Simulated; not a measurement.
Turn this script for the program, Python API into the input file that the command-line program reads.

The script, `bacd2p2_scf.py`:
```python
"""SCF run for BaCd2P2."""

from pathlib import Path
import json
import sys
import warnings

import dft as az
import numpy as np


def main() -> None:
    warnings.simplefilter("ignore", az.DeckWarning)

    vectors = np.array([
        [4.4372007, 0.0, 0.0],
        [-2.21860035, 3.84272853, 0.0],
        [0.0, 0.0, 7.61485279],
    ])
    system = (
        az.Lattice.of(vectors)
        .atom("Ba", (0.0, 0.0, 0.0))
        .atom("Cd", (2 / 3, 1 / 3, 0.36968804))
        .atom("Cd", (1 / 3, 2 / 3, 0.63031196))
        .atom("P", (2 / 3, 1 / 3, 0.73157145))
        .atom("P", (1 / 3, 2 / 3, 0.26842855))
    )

    # the calculation
    base = (
        system.calculation()
        .kpoints(3, 3, 2, shift=0.5)
        .functional("revpbe", dispersion="D4")
        .accuracy("high")
        .pseudopotentials("paw", source="dft")
        .scf(tolerance=1e-08, self_checks="low")
        .occupations("fixed")
        .band_table()
        .density()
        .potential()
        .electron_localization_function()
        .output_files(volumetric_format="npy")
    )
    try:
        outcome = base.run(threads=1)
    except az.NonConvergedError as error:
        sys.exit(f"no convergence: {error}")
    except az.RefusalError as error:
        sys.exit(f"input refused: {error}")
    report = outcome.report

    print("%-22s %14.5f eV" % ("F = E - TS", report["free_energy_ev"]))
    print("%-22s %14.5f eV" % ("E", report["internal_energy_ev"]))
    print("%-22s %14.5f eV" % ("Harris-Foulkes", report["harris_foulkes_ev"]))
    print("%-22s %14.5f eV" % ("Fermi level", report["fermi_energy_ev"]))

    gap = None if "band_edges_ev" not in report else report["band_edges_ev"][1] - report["band_edges_ev"][0]
    print("gap on the k mesh:", "none reported" if gap is None else f"{gap:.3f} eV")

    keep = ["free_energy_ev", "energy_sigma0_ev", "fermi_energy_ev", "n_iterations", "converged", "magnetization_mub", "n_kpoints"]
    with open("bacd2p2.json", "w") as handle:
        json.dump({key: report[key] for key in keep}, handle, indent=1)

    rho = outcome.density()
    total = sum(ch.density_e_per_ang3 for ch in rho.channels[:2]) if len(rho.channels) < 3 else rho.channels[0].density_e_per_ang3
    print("grid", rho.dims, "electrons", round(float(total.mean() * rho.cell_volume_ang3), 4))
    print(f"density range {total.min():.4f} to {total.max():.4f} e/A^3")
    print(np.array2string(total[:: max(rho.dims[0] // 8, 1), :: max(rho.dims[1] // 8, 1), 0], precision=3, suppress_small=True))

    folder = Path(outcome.write_results("fields"))
    for name in sorted(p.name for p in folder.glob("*.npy")):
        field = np.load(folder / name)
        print(f"{name:16s} {str(field.shape):16s} min {field.min():10.4f}  mean {field.mean():10.4f}  max {field.max():10.4f}")


if __name__ == "__main__":
    main()
```

```console
$ python bacd2p2_scf.py
F = E - TS               -23986.56926 eV
E                        -23986.56926 eV
Harris-Foulkes           -23986.56926 eV
Fermi level                   8.99712 eV
gap on the k mesh: 1.534 eV
grid (45, 45, 80) electrons 60.0
density range -1.6974 to 26.4188 e/A^3
[[-1.697  1.1    0.831  0.114  0.036  0.036  0.114  0.831  1.1  ]
 [ 1.1    1.103  1.232  0.234  0.049  0.035  0.049  0.234  1.231]
 [ 0.831  1.232  0.831  0.234  0.058  0.039  0.039  0.058  0.234]
 [ 0.114  0.234  0.234  0.114  0.048  0.039  0.04   0.039  0.049]
 [ 0.036  0.049  0.058  0.048  0.035  0.034  0.039  0.039  0.035]
 [ 0.036  0.035  0.039  0.039  0.034  0.035  0.048  0.058  0.049]
 [ 0.114  0.049  0.039  0.04   0.039  0.048  0.114  0.234  0.234]
 [ 0.831  0.234  0.058  0.039  0.039  0.058  0.234  0.831  1.232]
 [ 1.1    1.231  0.234  0.049  0.035  0.049  0.234  1.232  1.103]]
elf.npy          (45, 45, 80)     min     0.0000  mean     0.3354  max     0.8946
rho.npy          (45, 45, 80)     min    -1.6974  mean     0.4621  max    26.4188
v_es.npy         (45, 45, 80)     min  -353.2603  mean     2.3213  max    13.1383
v_tot.npy        (45, 45, 80)     min  -385.4475  mean    -7.2732  max    10.2451
```

`input.yaml`:
```yaml
crystal:
  lattice:
    - [4.4372007, 0.0, 0.0]
    - [-2.21860035, 3.84272853, 0.0]
    - [0.0, 0.0, 7.61485279]
  atoms:
    - { symbol: Ba, position: [0.0, 0.0, 0.0] }
    - { symbol: Cd, position: [0.6666666666667, 0.3333333333333, 0.36968804] }
    - { symbol: Cd, position: [0.3333333333333, 0.6666666666667, 0.63031196] }
    - { symbol: P, position: [0.6666666666667, 0.3333333333333, 0.73157145] }
    - { symbol: P, position: [0.3333333333333, 0.6666666666667, 0.26842855] }
accuracy: high
kpoints:
  mp_grid: { grid: [3, 3, 2], shift: [0.5, 0.5, 0.5] }
hamiltonian:
  xc: revpbe
  dispersion: d4
  pseudopotentials: { kind: paw, source: dft }
scf:
  self_checks: low
  convergence: { dr2_threshold: 1.0e-08 }
  occupations: { method: fixed }
output:
  write_density: true
  write_potential: true
  volumetric_format: npy
  elf: true
  eigenvalues: true
```

Launched from the shell:
```console
$ dft run input.yaml --threads 1 --pin off --max-ram 3072MiB --backend cpu --events-out ev --progress --plain --runs-dir out
Warning: crystal.symmetry: narrowed to the stabiliser of the k-point mesh — unitary ops 12 → 4; excluded 8 operations that carry a point of the 3×3×2 mesh (shift [0.5, 0.5, 0.5]) off the mesh (the run samples exactly the mesh kpoints.mp_grid names, as under crystal.symmetry.detect: false, and its converged state has the mesh's symmetry, not the crystal's; ε∞, the Born charges and the force [...]
Engine: dft, x86_64-unknown-linux-gnu
Pseudopotentials: kind: paw
Pseudopotential: Ba, paw, valence charge 10, recommended cutoff 300 eV (normal), Ba.paw
Pseudopotential: Cd, paw, valence charge 20, recommended cutoff 520 eV (normal), Cd.paw
Pseudopotential: P, paw, valence charge 5, recommended cutoff 600 eV (normal), P.paw
Functional definition: revPBE
  parameter kappa = 1.245
  parameter beta = 0.06672455060314922
  exchange = pbe_x(kappa = kappa, mu = beta*pi^2/3)
  correlation = pbe_c(beta = beta)
Crystal: 5 atoms, lattice volume = 129.841 Å³
Basis set: ecut = 600 eV, 4345 PW (Γ)
Bands: 36, of which v1, the nominal top of the filled ones, is band 30 counted from 1 (29 counted from 0)
Symmetry: 4 space group operations
k-points: 6 of 18
Non-local potential: Ba, projectors of the file, l = 0: 3, l = 1: 2, l = 2: 2, l = 3: 2
Non-local potential: Cd, projectors of the file, l = 0: 3, l = 1: 3, l = 2: 2, l = 3: 2
Non-local potential: P, projectors of the file, l = 0: 2, l = 1: 2, l = 2: 1
PAW form: soft (Blöchl's): semilocal exchange-correlation on the pseudo side does not see the compensation charge
PAW frozen core: Ba, regenerated for the run's functional, and the local potential with it (the file was generated under x = pbe(κ = 0.804, μ = 0.2195149727645171), c = pbe(β = 0.06672455060314922))
PAW frozen core: Cd, regenerated for the run's functional, and the local potential with it (the file was generated under x = pbe(κ = 0.804, μ = 0.2195149727645171), c = pbe(β = 0.06672455060314922))
PAW frozen core: P, regenerated for the run's functional, and the local potential with it (the file was generated under x = pbe(κ = 0.804, μ = 0.2195149727645171), c = pbe(β = 0.06672455060314922))
PAW one-centre angular grid: Ba, 194 points (default); XC on 64 Gauss nodes
PAW one-centre angular grid: Cd, 590 points (default); XC on 64 Gauss nodes
PAW one-centre angular grid: P, 110 points (default); XC on 64 Gauss nodes
Initial density: superposition of atomic densities (chi_scale 0.1, normalization cell, long waves kept (reshape's long-wave potential 0.13 eV rms))
Initial wavefunctions: pseudopotential atomic-orbital guess
Functional: x = revpbe(κ = 1.245, μ = 0.2195149727645171), c = pbe(β = 0.06672455060314922)
SCF iter   1: F=—  HF=-23989.386563 eV  |F-HF|=—  |Δ(HF+E_count)|=         —  Δρ=5.04e-2  dr2=1.27e1  ethr=3.10e-3  ⟨swp⟩=6.0  Hψ=812  notcnv=0  defer=21
preconditioner: auto → Resta (q_TF=auto, 2.399 Å⁻¹)  ε∞=6.1  [insulator: Δε(μ)=1.302 eV  Ē_g=9.323 eV  n_scr=34 (ndim 8)  ℏωp=21.1 eV  f_vac=0.007  ε∞_Penn≈6.1]
SCF iter   2: F=—  HF=-23987.006562 eV  |F-HF|=—  |Δ(HF+E_count)|=    2.38e0  Δρ=2.37e-2  dr2=1.94e0  ethr=3.10e-3  ⟨swp⟩=3.0  Hψ=404  notcnv=0  defer=22
SCF iter   3: F=—  HF=-23986.569886 eV  |F-HF|=—  |Δ(HF+E_count)|=   4.37e-1  Δρ=7.04e-3  dr2=9.22e-2  ethr=3.10e-3  ⟨swp⟩=3.0  Hψ=317  notcnv=0  defer=21
SCF iter   4: F=—  HF=-23986.562633 eV  |F-HF|=—  |Δ(HF+E_count)|=   7.25e-3  Δρ=2.88e-3  dr2=1.43e-2  ethr=1.54e-4  ⟨swp⟩=2.8  Hψ=320  notcnv=0  defer=24
SCF iter   5: F=—  HF=-23986.567080 eV  |F-HF|=—  |Δ(HF+E_count)|=   4.45e-3  Δρ=8.28e-4  dr2=1.32e-3  ethr=2.39e-5  ⟨swp⟩=2.3  Hψ=406  notcnv=0  defer=24
SCF iter   6: F=—  HF=-23986.568462 eV  |F-HF|=—  |Δ(HF+E_count)|=   1.38e-3  Δρ=2.70e-4  dr2=1.73e-4  ethr=2.20e-6  ⟨swp⟩=2.2  Hψ=309  notcnv=0  defer=24
SCF iter   7: F=—  HF=-23986.568816 eV  |F-HF|=—  |Δ(HF+E_count)|=   3.53e-4  Δρ=9.07e-5  dr2=1.35e-5  ethr=2.88e-7  ⟨swp⟩=2.0  Hψ=344  notcnv=0  defer=24
SCF iter   8: F=—  HF=-23986.568894 eV  |F-HF|=—  |Δ(HF+E_count)|=   7.86e-5  Δρ=2.59e-5  dr2=1.77e-6  ethr=2.25e-8  ⟨swp⟩=2.0  Hψ=321  notcnv=0  defer=21
SCF iter   9: F=—  HF=-23986.569260 eV  |F-HF|=—  |Δ(HF+E_count)|=   3.66e-4  Δρ=8.15e-6  dr2=1.90e-7  ethr=2.94e-9  ⟨swp⟩=2.0  Hψ=314  notcnv=0  defer=16
SCF iter  10: F=—  HF=-23986.569260 eV  |F-HF|=—  |Δ(HF+E_count)|=   3.70e-7  Δρ=2.81e-6  dr2=1.37e-8  ethr=3.17e-10  ⟨swp⟩=2.2  Hψ=339  notcnv=0  defer=16
SCF iter  11: F=-23986.569260 eV  HF=-23986.569260 eV  |F-HF|=9.71e-10  |Δ(HF+E_count)|=   1.65e-8  Δρ=8.65e-7  dr2=1.40e-9  ethr=1.67e-11  ⟨swp⟩=12.7  Hψ=955  notcnv=0
SCF 1 converged in 11 iterations: F = -23986.569260 eV  dr2 = 1.40e-9
  greatest PAW one-centre occupation: 1.000 electrons in one spin orbital (limit 2), on the Cd atom at site 2 (counted from 0), in its partial waves of l = 0
SCF converged after 11 iterations
Free energy (F): -23986.569260 eV
Harris-Foulkes:  -23986.569260 eV  (|F-HF|=9.71e-10)
Internal energy: -23986.569260 eV  (E = F + TS)
E sigma→0 (E₀):  -23986.569260 eV
Fermi energy:    8.997121 eV
--- Per-component energies (eV) ---
  E_band       = -973.546074
  E_kinetic    = 1803.120934
  E_local      = -12693.656373  (includes V_loc(G=0)·N_el)
  E_nonlocal   = 3370.685796
  E_hartree    = 4232.462858
  E_xc         = -1024.184646
  E_vxc        = -896.200382  (∫ρ·V_xc dr)
  E_paw        = -14207.340343  (= ΣΔE_a)
  E_vpaw       = -1022.421785  (= ΣTr[D̂ρ^β])
  E_aug_tail   = 0.000010  (compensation charges beyond the density's cutoff)
  E_ewald      = -5464.867476
  E_disp       = -2.546865  (pairwise vdW)
  E_core_change = -0.243155  (= ΣΔE_core)
  E_smearing   = -0.000000  (= −TS)
  E_closure    = -0.000000  (closes the sum)
  Σ components = -23986.569260   (vs F -23986.569260, Δ=0.00e0)
--- Band table (eV; the first three rows and the last of 6) ---
  k-point 0: bands = ["-93.0348", "-93.0343", "-54.0978", "-54.0939", "-54.0858", "-54.0822", "-54.0769", "-54.0751", "-18.1367", "-3.5998", "-3.5771", "-3.3564", "-0.7400", "-0.6529", "0.7884", "0.8213", "0.8571", "0.9076", "1.0055", "1.0976", "1.1286", "1.2688", "1.3125", "1.8123", "5.6732", "6.0669", "7.3252", "7.4947", "8.2046", "8.5860", "11.3377", "11.7073", "12.0790", "12.4289", "13.2311", "13.9350"]
  k-point 1: bands = ["-93.0346", "-93.0344", "-54.0971", "-54.0952", "-54.0851", "-54.0825", "-54.0772", "-54.0748", "-18.1238", "-3.7570", "-3.4772", "-3.4355", "-0.7121", "-0.5895", "0.8120", "0.8758", "0.9332", "0.9786", "1.0211", "1.0536", "1.0980", "1.2974", "1.6322", "1.8811", "5.2612", "5.3989", "6.8952", "7.1943", "7.9263", "8.0885", "11.2712", "12.0677", "12.5048", "13.0517", "13.5983", "14.1552"]
  k-point 2: bands = ["-93.0346", "-93.0344", "-54.0971", "-54.0952", "-54.0851", "-54.0825", "-54.0772", "-54.0748", "-18.1238", "-3.7561", "-3.4788", "-3.4349", "-0.7302", "-0.5757", "0.8147", "0.8960", "0.9295", "0.9802", "1.0161", "1.0500", "1.0970", "1.2926", "1.5876", "1.9573", "5.0557", "5.4310", "6.8526", "7.3964", "7.8446", "8.3686", "11.1211", "12.1822", "12.2810", "12.6150", "13.5077", "14.0875"]
  k-point 5: bands = ["-93.0346", "-93.0344", "-54.0967", "-54.0960", "-54.0835", "-54.0824", "-54.0793", "-54.0739", "-18.1238", "-3.8379", "-3.4587", "-3.3544", "-0.7872", "-0.5401", "0.8236", "0.8784", "0.9599", "0.9872", "1.0020", "1.0492", "1.0811", "1.3241", "1.6917", "1.8205", "4.8757", "5.4222", "7.2320", "7.3182", "8.0635", "8.3683", "10.5314", "11.9716", "12.0918", "12.7270", "13.8512", "14.8180"]
```

Reading the output:
- These settings explore the input space; cutoff and mesh may be short of convergence.
- Semilocal gaps usually lie well under measured ones.
- The Fermi level of a run with fixed occupations marks the highest occupied state on its mesh, not mid-gap.
- The zero of the levels is a convention of the potentials, so an absolute Fermi energy is no work function.
- The mesh has less symmetry than the crystal, which the program warned of.
- This mesh misses the zone centre, where many direct gaps lie, so the gap can be several times too large.
- Densities and potentials on the grid are those of the valence electrons, and inside the cores they hang on the potentials used.
- This cell is a computed structure, which may not be the phase found in nature.
- Gaps and levels are Kohn-Sham values on a finite set of k-points, without spin-orbit coupling.
- The script silences the warnings on its input, which a real study should read.

(Lines on the test bed's own set-up are left out of the output.)

Time and hardware: 3 timed runs behind this (inputs of 5 atoms) took 3.3 to 4.8 s of wall time each, on one thread (processor not recorded). The program was a development build.
